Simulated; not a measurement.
# C4H7F3: one molecule under many settings, part 2 of 2

Gaussian basis; the settings change from run to run.

## Step 6: SPW92/aug-pcseg-2

Options: density fitting with def2-universal-jkfit.

The input, in.yaml:

```yaml
crystal:
  periodic: [false, false, false]
  atoms:
    - {symbol: C, position_ang: [0.305622, -1.602897, -0.233387]}
    - {symbol: C, position_ang: [-0.754954, -0.539146, -0.468326]}
    - {symbol: C, position_ang: [-0.607717, 0.694587, 0.393221]}
    - {symbol: F, position_ang: [-0.728682, 0.354574, 1.730301]}
    - {symbol: C, position_ang: [0.727469, 1.398964, 0.252322]}
    - {symbol: F, position_ang: [0.954768, 1.672430, -1.057501]}
    - {symbol: F, position_ang: [0.697186, 2.576451, 0.916714]}
    - {symbol: H, position_ang: [1.295824, -1.268269, -0.551061]}
    - {symbol: H, position_ang: [0.071732, -2.504265, -0.802162]}
    - {symbol: H, position_ang: [0.359523, -1.879183, 0.821370]}
    - {symbol: H, position_ang: [-0.755642, -0.218561, -1.513647]}
    - {symbol: H, position_ang: [-1.748771, -0.948363, -0.265698]}
    - {symbol: H, position_ang: [-1.393352, 1.423275, 0.165462]}
    - {symbol: H, position_ang: [1.564094, 0.811204, 0.641191]}
basis:
  gaussian: {orbitals: aug-pcseg-2, fitting: {mean_field: def2-universal-jkfit}}
hamiltonian: {xc: {name: SPW92}}
output: {forces: true}
```

Command:

```console
$ dft run in.yaml --threads 4 --pin off --events-out ev --progress --plain --max-ram 11315MiB
```

The log of the run, shortened:

```text
Functional definition: SPW92
  name "SPW92"
  cite "Dirac, Proc. Camb. Phil. Soc. 26, 376 (1930) doi:10.1017/S0305004100016108"
  cite "Slater, Phys. Rev. 81, 385 (1951) doi:10.1103/PhysRev.81.385"
  cite "Perdew & Wang, Phys. Rev. B 45, 13244 (1992) doi:10.1103/PhysRevB.45.13244"
[...]
657 factors; integrals over basis functions are off by at most 1.0e0 eV
[...]
mean field -12326.64830475 eV, -452.9959698971 hartree, gradient 6.3e-5 eV, S^2 0.000000; 0 other end points of the search recorded, 0 dependent functions left out
[...]
reference -12326.64837134 eV, -452.9959723443 hartree; 29, 29 occupied and 454, 454 virtual orbitals, 657 factors
Total energy: -12326.64837134 eV, -452.9959723443 hartree
Atom 0 at     0.305622    -1.602897    -0.233387 Å, force    -0.390164     0.451491    -0.067013 eV/Å
[...]
Atom 4 at     0.727469     1.398964     0.252322 Å, force    -0.475239     0.087624    -0.131822 eV/Å
Atom 5 at     0.954768     1.672430    -1.057501 Å, force    -0.052389    -0.037027    -0.015077 eV/Å
Atom 6 at     0.697186     2.576451     0.916714 Å, force    -0.041233    -0.030174     0.006466 eV/Å
Atom 7 at     1.295824    -1.268269    -0.551061 Å, force     0.277929     0.112625    -0.081985 eV/Å
Atom 8 at     0.071732    -2.504265    -0.802162 Å, force    -0.051621    -0.237230    -0.141083 eV/Å
Atom 9 at     0.359523    -1.879183     0.821370 Å, force     0.006584    -0.062370     0.302928 eV/Å
Atom 10 at    -0.755642    -0.218561    -1.513647 Å, force     0.002403     0.121374    -0.302609 eV/Å
Atom 11 at    -1.748771    -0.948363    -0.265698 Å, force    -0.285233    -0.091161     0.057804 eV/Å
Atom 12 at    -1.393352     1.423275     0.165462 Å, force    -0.237761     0.268811    -0.091036 eV/Å
Atom 13 at     1.564094     0.811204     0.641191 Å, force     0.297488    -0.264745     0.154829 eV/Å
Dipole moment:    -0.072122    -0.371356    -0.229842 e Å
```

Run time: 4.3 s. Hardware: 4 threads of Arm Neoverse V2, shared host; peak memory 0.84 GiB.

Largest force 0.667 eV/Å, dipole 2.13 D.

## Step 7: B2GP-PLYP/cc-pVTZ

Set apart from the defaults: atoms shaken by 0.08 Å.

The input, in.yaml:

```yaml
crystal:
  periodic: [false, false, false]
  atoms:
    - {symbol: C, position_ang: [0.382816, -1.716477, -0.394746]}
    - {symbol: C, position_ang: [-0.708546, -0.595491, -0.381053]}
    - {symbol: C, position_ang: [-0.545493, 0.744487, 0.467789]}
    - {symbol: F, position_ang: [-0.763550, 0.344810, 1.626009]}
    - {symbol: C, position_ang: [0.712513, 1.273668, 0.406912]}
    - {symbol: F, position_ang: [0.955998, 1.704102, -1.043989]}
    - {symbol: F, position_ang: [0.611308, 2.581422, 0.848973]}
    - {symbol: H, position_ang: [1.214891, -1.266124, -0.498372]}
    - {symbol: H, position_ang: [0.127932, -2.550994, -0.818762]}
    - {symbol: H, position_ang: [0.439157, -2.000027, 0.744700]}
    - {symbol: H, position_ang: [-0.873284, -0.228227, -1.432667]}
    - {symbol: H, position_ang: [-1.777551, -1.059330, -0.447600]}
    - {symbol: H, position_ang: [-1.268586, 1.530801, 0.151783]}
    - {symbol: H, position_ang: [1.600172, 0.787737, 0.702376]}
basis:
  gaussian: {orbitals: cc-pVTZ}
hamiltonian: {xc: {name: B2GP-PLYP}}
```

Launched as before.

The log of the run, shortened:

```text
Functional definition: B2GP-PLYP
  name "B2GP-PLYP"
  cite "Karton, Tarnopolsky, Lamère, Schatz & Martin, J. Phys. Chem. A 112, 12868 (2008) doi:10.1021/jp801805p"
  cite "Becke, Phys. Rev. A 38, 3098 (1988) doi:10.1103/PhysRevA.38.3098"
  cite "Lee, Yang & Parr, Phys. Rev. B 37, 785 (1988) doi:10.1103/PhysRevB.37.785"
[...]
1798 factors; integrals over basis functions are off by at most 1.0e-3 eV
[...]
mean field -12387.84835946 eV, -455.2450304251 hartree, gradient 3.7e-6 eV, S^2 0.000000; 0 other end points of the search recorded, 0 dependent functions left out
7 core orbitals not correlated: weight in the atoms' cores, before any rotation towards them, 1.000 or more for the frozen orbitals, at most 0.000 for the correlated occupied ones
reference -12387.84847605 eV, -455.2450347097 hartree; 22, 22 occupied and 279, 279 virtual orbitals, 1798 factors
second order -44.54785430 eV of doubles, -0.00000000 eV of singles
Total energy: -12403.88570360 eV, -455.8343919517 hartree
```

Run time: 9.5 s. Hardware: 4 threads of Arm Neoverse V2, shared host; peak memory 1 GiB.

## Step 8: SVWN5/aug-pcseg-2

This run has the search for lower states set to off.

The input, in.yaml:

```yaml
crystal:
  periodic: [false, false, false]
  atoms:
    - {symbol: C, position_ang: [0.305622, -1.602897, -0.233387]}
    - {symbol: C, position_ang: [-0.754954, -0.539146, -0.468326]}
    - {symbol: C, position_ang: [-0.607717, 0.694587, 0.393221]}
    - {symbol: F, position_ang: [-0.728682, 0.354574, 1.730301]}
    - {symbol: C, position_ang: [0.727469, 1.398964, 0.252322]}
    - {symbol: F, position_ang: [0.954768, 1.672430, -1.057501]}
    - {symbol: F, position_ang: [0.697186, 2.576451, 0.916714]}
    - {symbol: H, position_ang: [1.295824, -1.268269, -0.551061]}
    - {symbol: H, position_ang: [0.071732, -2.504265, -0.802162]}
    - {symbol: H, position_ang: [0.359523, -1.879183, 0.821370]}
    - {symbol: H, position_ang: [-0.755642, -0.218561, -1.513647]}
    - {symbol: H, position_ang: [-1.748771, -0.948363, -0.265698]}
    - {symbol: H, position_ang: [-1.393352, 1.423275, 0.165462]}
    - {symbol: H, position_ang: [1.564094, 0.811204, 0.641191]}
basis:
  gaussian: {orbitals: aug-pcseg-2}
hamiltonian: {xc: {name: SVWN5}}
scf: {lower_state_search: off}
```

Launched as before.

The log of the run, shortened:

```text
Functional definition: SVWN5
  name "SVWN5"
  cite "Dirac, Proc. Camb. Phil. Soc. 26, 376 (1930) doi:10.1017/S0305004100016108"
  cite "Slater, Phys. Rev. 81, 385 (1951) doi:10.1103/PhysRev.81.385"
  cite "Vosko, Wilk & Nusair, Can. J. Phys. 58, 1200 (1980) doi:10.1139/p80-159"
[...]
1832 factors; their error is unknown
[...]
mean field -12327.09778808 eV, -453.0124881049 hartree, gradient 6.6e-6 eV, S^2 0.000000; 0 other end points of the search recorded, 0 dependent functions left out
reference -12327.09785457 eV, -453.0124905485 hartree; 29, 29 occupied and 454, 454 virtual orbitals, 1832 factors
Total energy: -12327.09785457 eV, -453.0124905485 hartree
Checks for a lower state left out: stability, starts, cluster_reference, orbital_swaps, neighbouring_geometries, increment
```

Run time: 3.8 s. Hardware: 4 threads of Arm Neoverse V2, shared host; peak memory 0.86 GiB.

## Step 9: HSE06/6-31++G**

Set apart from the defaults: finite nuclei, a point charge of 1.00 e beside it, the search for lower states set to light.

in.yaml, as its differences from that of step 8:

```diff
@@ -18,4 +18,4 @@
 basis:
-  gaussian: {orbitals: aug-pcseg-2}
-hamiltonian: {xc: {name: SVWN5}}
-scf: {lower_state_search: off}
+  gaussian: {orbitals: "6-31++G**", nuclear_model: gaussian, point_charges: [{charge: 1.00, position_ang: [5.533, -0.308, -0.814]}]}
+hamiltonian: {xc: {name: HSE06}}
+scf: {lower_state_search: light}
```

Same command.

The log of the run, shortened:

```text
Functional definition: HSE06
  name "HSE06"
  cite "Heyd, Scuseria & Ernzerhof, J. Chem. Phys. 118, 8207 (2003) doi:10.1063/1.1564060"
  cite "Krukau, Vydrov, Izmaylov & Scuseria, J. Chem. Phys. 125, 224106 (2006) doi:10.1063/1.2404663"
  cite "Heyd & Scuseria, J. Chem. Phys. 120, 7274 (2004) doi:10.1063/1.1668634"
  cite "Ernzerhof & Perdew, J. Chem. Phys. 109, 3313 (1998) doi:10.1063/1.476928"
  cite "Perdew, Burke & Ernzerhof, Phys. Rev. Lett. 77, 3865 (1996) doi:10.1103/PhysRevLett.77.3865"
  parent pbe
[...]
  # The whole range is PBE's own exchange, as in plane waves. The composition of these papers is wPBEh.
[...]
1712 factors; their error is unknown
151 factors; integrals over basis functions are off by at most 4.6e-7 eV
[...]
mean field -12400.31665533 eV, -455.7032318468 hartree, gradient 5.0e-5 eV, S^2 0.000000; 0 other end points of the search recorded, 0 dependent functions left out
reference -12400.31674332 eV, -455.7032350804 hartree; 29, 29 occupied and 146, 146 virtual orbitals, 1712 factors
Total energy: -12400.31674332 eV, -455.7032350804 hartree
```

Run time: 2.5 s. Hardware: 4 threads of Arm Neoverse V2, shared host; peak memory 0.4 GiB.

## Step 10: B3LYP5/cc-pVTZ

Set apart from the defaults: unrestricted orbitals, coordinates scaled by 1.05, a grid of angular degree 23.

The input, in.yaml:

```yaml
crystal:
  periodic: [false, false, false]
  atoms:
    - {symbol: C, position_ang: [0.320904, -1.683041, -0.245056]}
    - {symbol: C, position_ang: [-0.792702, -0.566104, -0.491742]}
    - {symbol: C, position_ang: [-0.638103, 0.729316, 0.412882]}
    - {symbol: F, position_ang: [-0.765116, 0.372302, 1.816817]}
    - {symbol: C, position_ang: [0.763843, 1.468912, 0.264938]}
    - {symbol: F, position_ang: [1.002506, 1.756052, -1.110376]}
    - {symbol: F, position_ang: [0.732045, 2.705273, 0.962549]}
    - {symbol: H, position_ang: [1.360615, -1.331682, -0.578614]}
    - {symbol: H, position_ang: [0.075319, -2.629479, -0.842270]}
    - {symbol: H, position_ang: [0.377499, -1.973142, 0.862438]}
    - {symbol: H, position_ang: [-0.793424, -0.229489, -1.589329]}
    - {symbol: H, position_ang: [-1.836210, -0.995781, -0.278983]}
    - {symbol: H, position_ang: [-1.463020, 1.494439, 0.173735]}
    - {symbol: H, position_ang: [1.642298, 0.851765, 0.673251]}
basis:
  gaussian: {orbitals: cc-pVTZ, final_grid: {core_spheres: 8, valence_spheres: 7, degree: 23}}
magnetization: {spin_polarized: true, initial_magnetization: 0}
hamiltonian: {xc: {name: B3LYP5}}
```

Launched as before.

The log of the run, shortened:

```text
Functional definition: B3LYP5
  name "B3LYP5"
  cite "Stephens, Devlin, Chabalowski & Frisch, J. Phys. Chem. 98, 11623 (1994) doi:10.1021/j100096a001"
  cite "Becke, Phys. Rev. A 38, 3098 (1988) doi:10.1103/PhysRevA.38.3098"
  cite "Lee, Yang & Parr, Phys. Rev. B 37, 785 (1988) doi:10.1103/PhysRevB.37.785"
  cite "Vosko, Wilk & Nusair, Can. J. Phys. 58, 1200 (1980) doi:10.1139/p80-159"
[...]
1514 factors; their error is unknown
[...]
mean field -12411.22228112 eV, -456.1040062027 hartree, gradient 9.7e-6 eV, S^2 0.000000; 0 other end points of the search recorded, 0 dependent functions left out
reference -12411.22251922 eV, -456.1040149527 hartree; 29, 29 occupied and 279, 279 virtual orbitals, 1514 factors
Total energy: -12411.22251922 eV, -456.1040149527 hartree
```

Wall time 8 s (4 threads of Arm Neoverse V2, shared host); peak memory 1.1 GiB.

⟨S²⟩ 0.000.

## Step 11: All runs side by side

```
             level  charge  multiplicity               geometry  functions  energy (eV)   time
      r2SCAN/6-31G       0             1  relaxed, point charge         77   -12403.859  5.5 s
   B97/def2-mTZVPP       0             1                relaxed        183   -12413.687    9 s
r2SCAN0/def2-TZVPP       0             1                 shaken        315   -12404.182   10 s
 revPBE/def2-TZVPP       0             1                 shaken        315   -12412.605   35 s
 SPW92/aug-pcseg-2       0             1                relaxed        483   -12326.648  4.3 s
 B2GP-PLYP/cc-pVTZ       0             1                 shaken        308   -12403.886  9.5 s
 SVWN5/aug-pcseg-2       0             1                relaxed        483   -12327.098  3.8 s
   HSE06/6-31++G**       0             1  relaxed, point charge        175   -12400.317  2.5 s
    B3LYP5/cc-pVTZ       0             1                 scaled        308   -12411.223    8 s
```

## Step 12: Results

What follows sums up all 2 parts.

| quantity | value |
| --- | --- |
| runs | 9 |
| quickest | HSE06/6-31++G**, 2.5 s |
| slowest | revPBE/def2-TZVPP, 35 s |
| spread of total energies, same state and geometry | 87.0 eV |

revPBE/def2-TZVPP took 14 times as long as HSE06/6-31++G**. The jobs differ in tasks and options as well as level. Total energies at one charge and spin differ by 87 eV between levels, so only differences within one level mean anything. At the PBE0-D4/def2-TZVP geometry and in the same state, the sound runs without point charges leave forces up to 0.67 eV/Å (SPW92/aug-pcseg-2), against 16.1 eV/Å where the atoms were moved.
